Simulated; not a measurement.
**SiGeH6 (singlet): correlated methods under varied settings at distance Ge1–H5 along a hydrogen transfer = 1.644 Å**

What do other methods and options give for SiGeH6 (singlet) at this geometry, and how long do they take?

Method: the settings change from run to run; program: unnamed code, Gaussian basis.

6 further runs of the same task are left out: 6 that didn't finish.

**1. The geometry**

The geometry derives from fragments relaxed apart (PBE0/def2-TZVP) and kept rigid, so it is no stationary point. A hydrogen atom is moved between rigid fragments. No spin-orbit coupling is included. The filled d shell of Ge may be among the frozen orbitals whatever the setting's name suggests; the logs give the count.

8 atoms, charge 0, spin multiplicity 1.

Atoms are counted from 1 here; the program's logs count them from 0.

Bond lengths: Ge1–H2 1.534 Å, Ge1–H3 1.534 Å, Ge1–H4 1.534 Å, Ge1–H5 1.644 Å, H5–Si6 1.713 Å, Si6–H7 1.526 Å, Si6–H8 1.526 Å. Angles: H2–Ge1–H3 109.5°, H2–Ge1–H4 109.5°, H2–Ge1–H5 109.5°, H3–Ge1–H4 109.5°, H3–Ge1–H5 109.5°, H4–Ge1–H5 109.5°, Ge1–H5–Si6 180.0°, H5–Si6–H7 113.7°, H5–Si6–H8 113.7°, H7–Si6–H8 91.2°.

**2. BCCD on RHF/STO-3G**

File in.yaml:

```yaml
crystal:
  periodic: [false, false, false]
  atoms:
    - {symbol: Ge, position_ang: [-0.958995, 0.016507, 0.000000]}
    - {symbol: H, position_ang: [-1.470445, 1.463106, 0.000001]}
    - {symbol: H, position_ang: [-1.470445, -0.706793, 1.252791]}
    - {symbol: H, position_ang: [-1.470445, -0.706793, -1.252792]}
    - {symbol: H, position_ang: [0.685005, 0.016507, 0.000000]}
    - {symbol: Si, position_ang: [2.398005, 0.016507, 0.000000]}
    - {symbol: H, position_ang: [3.010185, -0.857778, 1.090012]}
    - {symbol: H, position_ang: [3.010185, -0.857777, -1.090013]}
basis:
  gaussian: {orbitals: STO-3G}
magnetization: {spin_polarized: false}
correlation: {method: bccd, electrons: outside_noble_gas}
accuracy: high
```

Started as:

```sh
dft run in.yaml --threads 1 --pin off --events-out ev --progress --plain --max-ram 2393MiB
```

Output, shortened:

```text
Functional definition: HF
  name "HF"
  cite "Fock, Z. Phys. 61, 126 (1930) doi:10.1007/BF01340294"
  parent pbe
[...]
508 factors; integrals over basis functions are off by at most 4.6e-9 eV
[...]
mean field -63693.78157468 eV, -2340.7032996735 hartree, gradient 5.6e-8 eV, S^2 0.000000; 0 other end points of the search recorded, 0 dependent functions left out; unrestricted orbitals would lower it
19 core orbitals not correlated, not the lowest: weight in the atoms' cores, before any rotation towards them, 0.889 or more for the frozen orbitals, at most 0.054 for the correlated occupied ones
reference -63693.78157468 eV, -2340.7032996735 hartree; 7, 7 occupied and 7, 7 virtual orbitals, 508 factors
second order -2.24246933 eV of doubles, -0.00000000 eV of singles
cycle   1  -2.95203153 eV  change   -7.1e-1 eV  update   8.0e-2
[...]
cycle  26  -3.40117894 eV  change   2.8e-10 eV  update  9.9e-11
Total energy: -63697.18275361 eV, -2340.8282906940 hartree
```

Wall time 0.57 s (1 thread of AMD EPYC 7R43, shared host).

From the report: correlation -3.4012 eV; largest double amplitude 0.16.

**3. CCSD on RHF/6-31G**

Edit in.yaml of step 2 so:

```diff
@@ -12,5 +12,7 @@
 basis:
-  gaussian: {orbitals: STO-3G}
+  gaussian: {orbitals: 6-31G}
 magnetization: {spin_polarized: false}
-correlation: {method: bccd, electrons: outside_noble_gas}
+correlation: {method: ccsd, electrons: outside_noble_gas}
 accuracy: high
+scf: {omitted_lower_state_checks: [cluster_reference]}
+output: {forces: true}
```

Launched as before.

Output, shortened:

```text
Functional definition: HF
  name "HF"
  cite "Fock, Z. Phys. 61, 126 (1930) doi:10.1007/BF01340294"
  parent pbe
[...]
1099 factors; integrals over basis functions are off by at most 7.7e-9 eV
[...]
mean field -64416.33905928 eV, -2367.2567974657 hartree, gradient 8.8e-8 eV, S^2 0.000000; 0 other end points of the search recorded, 0 dependent functions left out; unrestricted orbitals would lower it
19 core orbitals not correlated: weight in the atoms' cores, before any rotation towards them, 0.998 or more for the frozen orbitals, at most 0.001 for the correlated occupied ones
reference -64416.33905928 eV, -2367.2567974657 hartree; 7, 7 occupied and 28, 28 virtual orbitals, 1099 factors
second order -3.12692017 eV of doubles, -0.00000000 eV of singles
cycle   1  -3.86701294 eV  change   -7.4e-1 eV  update   8.0e-2
[...]
cycle  23  -4.26943490 eV  change  -4.6e-10 eV  update  9.1e-10
[...]
Total energy: -64420.60849418 eV, -2367.4136963044 hartree
Atom 0 at    -0.958995     0.016507     0.000000 Å, force    -0.325900    -0.444775    -0.000000 eV/Å
Atom 1 at    -1.470445     1.463106     0.000001 Å, force     0.169498     0.392185     0.000000 eV/Å
Atom 2 at    -1.470445    -0.706793     1.252791 Å, force    -0.062152    -0.196144     0.355527 eV/Å
Atom 3 at    -1.470445    -0.706793    -1.252792 Å, force    -0.062152    -0.196144    -0.355527 eV/Å
Atom 4 at     0.685005     0.016507     0.000000 Å, force    -1.007083    -0.104233     0.000000 eV/Å
Atom 5 at     2.398005     0.016507     0.000000 Å, force     2.016557     1.692246     0.000000 eV/Å
Atom 6 at     3.010185    -0.857778     1.090012 Å, force    -0.364385    -0.571567     0.652611 eV/Å
Atom 7 at     3.010185    -0.857777    -1.090013 Å, force    -0.364385    -0.571567    -0.652611 eV/Å
Dipole moment:    -0.477093    -0.113613     0.000000 e Å
Checks for a lower state left out: cluster_reference
```

Wall time 4.6 s (1 thread of AMD EPYC 7R43, shared host).

From the report: correlation -4.2694 eV; T1 0.015; largest double amplitude 0.11.

**4. CCSDT(Q) on RHF/6-31G**

Edit in.yaml of step 3 so:

```diff
@@ -12,7 +12,4 @@
 basis:
-  gaussian: {orbitals: 6-31G}
+  gaussian: {orbitals: 6-31G, fitting: {mean_field: def2-universal-jkfit}}
 magnetization: {spin_polarized: false}
-correlation: {method: ccsd, electrons: outside_noble_gas}
-accuracy: high
-scf: {omitted_lower_state_checks: [cluster_reference]}
-output: {forces: true}
+correlation: {method: ccsdt_q, electrons: outside_noble_gas, diis_vectors: 4}
```

The command is unchanged.

Output, shortened:

```text
Functional definition: HF
  name "HF"
  cite "Fock, Z. Phys. 61, 126 (1930) doi:10.1007/BF01340294"
  parent pbe
[...]
502 factors; integrals over basis functions are off by at most 8.9e-2 eV
[...]
mean field -64416.33680481 eV, -2367.2567146153 hartree, gradient 2.2e-6 eV, S^2 0.000000; 0 other end points of the search recorded, 0 dependent functions left out; unrestricted orbitals would lower it
[...]
19 core orbitals not correlated: weight in the atoms' cores, before any rotation towards them, 0.998 or more for the frozen orbitals, at most 0.001 for the correlated occupied ones
reference -64416.33680481 eV, -2367.2567146153 hartree; 7, 7 occupied and 28, 28 virtual orbitals, 502 factors
second order -3.12160625 eV of doubles, -0.00000000 eV of singles
cycle   1  -3.86535279 eV  change   -7.4e-1 eV  update   8.3e-2
[...]
cycle  18  -4.36799997 eV  change   -4.6e-7 eV  update   1.3e-6
perturbative correction -0.00386063 eV, -0.0001418757 hartree
Total energy: -64420.70866541 eV, -2367.4173775291 hartree
```

Wall time 7.5 s (1 thread of AMD EPYC 7R43, shared host).

From the report: correlation -4.3719 eV; T1 0.016; largest double amplitude 0.13.

**5. CCSD(T) on UHF/6-31G***

Edit in.yaml of step 4 so:

```diff
@@ -12,4 +12,4 @@
 basis:
-  gaussian: {orbitals: 6-31G, fitting: {mean_field: def2-universal-jkfit}}
-magnetization: {spin_polarized: false}
-correlation: {method: ccsdt_q, electrons: outside_noble_gas, diis_vectors: 4}
+  gaussian: {orbitals: "6-31G*"}
+magnetization: {spin_polarized: true, initial_magnetization: 0}
+correlation: {method: ccsd_t, electrons: valence, diis_vectors: 1}
```

The command is unchanged.

Output, shortened:

```text
Functional definition: HF
  name "HF"
  cite "Fock, Z. Phys. 61, 126 (1930) doi:10.1007/BF01340294"
  parent pbe
[...]
667 factors; integrals over basis functions are off by at most 6.9e-4 eV
[...]
mean field -64418.91532697 eV, -2367.3514735572 hartree, gradient 2.4e-6 eV, S^2 0.274648; 5 other end points of the search recorded, 0 dependent functions left out
determinant -64418.91532697 eV, -2367.3514735572 hartree, with singles and doubles -64428.87468949 eV, -2367.7174733789 hartree
determinant -64417.29781293 eV, -2367.2920310125 hartree, with singles and doubles -64427.23219010 eV, -2367.6571126397 hartree
determinant -64418.88333953 eV, -2367.3502980402 hartree, with singles and doubles -64428.90728028 eV, -2367.7186710685 hartree
determinant -64418.91532697 eV, -2367.3514735572 hartree, with singles and doubles -64428.89212632 eV, -2367.7181141707 hartree
determinant -64418.88333953 eV, -2367.3502980402 hartree, with singles and doubles -64428.90566942 eV, -2367.7186118703 hartree
14 core orbitals not correlated: weight in the atoms' cores, before any rotation towards them, 1.000 or more for the frozen orbitals, at most 0.000 for the correlated occupied ones
reference -64418.88333953 eV, -2367.3502980402 hartree; 12, 12 occupied and 40, 40 virtual orbitals, 667 factors
second order -9.15416910 eV of doubles, -0.00000000 eV of singles
cycle   1  -10.02232696 eV  change    2.9e-6 eV  update   3.2e-6
perturbative correction -0.23045771 eV, -0.0084691647 hartree
Total energy: -64429.13612420 eV, -2367.7270809272 hartree
```

Wall time 19 s (1 thread of AMD EPYC 7R43, shared host).

From the report: ⟨S²⟩ of the determinant 0.000 (pure singlet: 0.00); correlation -10.2528 eV; T1 0.017; largest double amplitude 0.10.

**6. The runs in one table**

| level | correlated | functions | energy (eV) | time |
| --- | --- | --- | --- | --- |
| BCCD on RHF/STO-3G | outside noble gas | 33 | -63697.1828 | 0.57 s |
| CCSD on RHF/6-31G | outside noble gas | 54 | -64420.6085 | 4.6 s |
| CCSDT(Q) on RHF/6-31G | outside noble gas | 54 | -64420.7087 | 7.5 s |
| CCSD(T) on UHF/6-31G* | valence | 66 | -64429.1361 | 19 s |

**7. Results**

| quantity | value |
| --- | --- |
| runs | 4 |
| quickest | BCCD on RHF/STO-3G, 0.57 s |
| slowest | CCSD(T) on UHF/6-31G*, 19 s |

**Reading.** Total energies in different bases, with other cores or another treatment of relativity can't be set against each other. CCSD(T) on UHF/6-31G* took 33 times as long as BCCD on RHF/STO-3G; the jobs differ in more than the method.
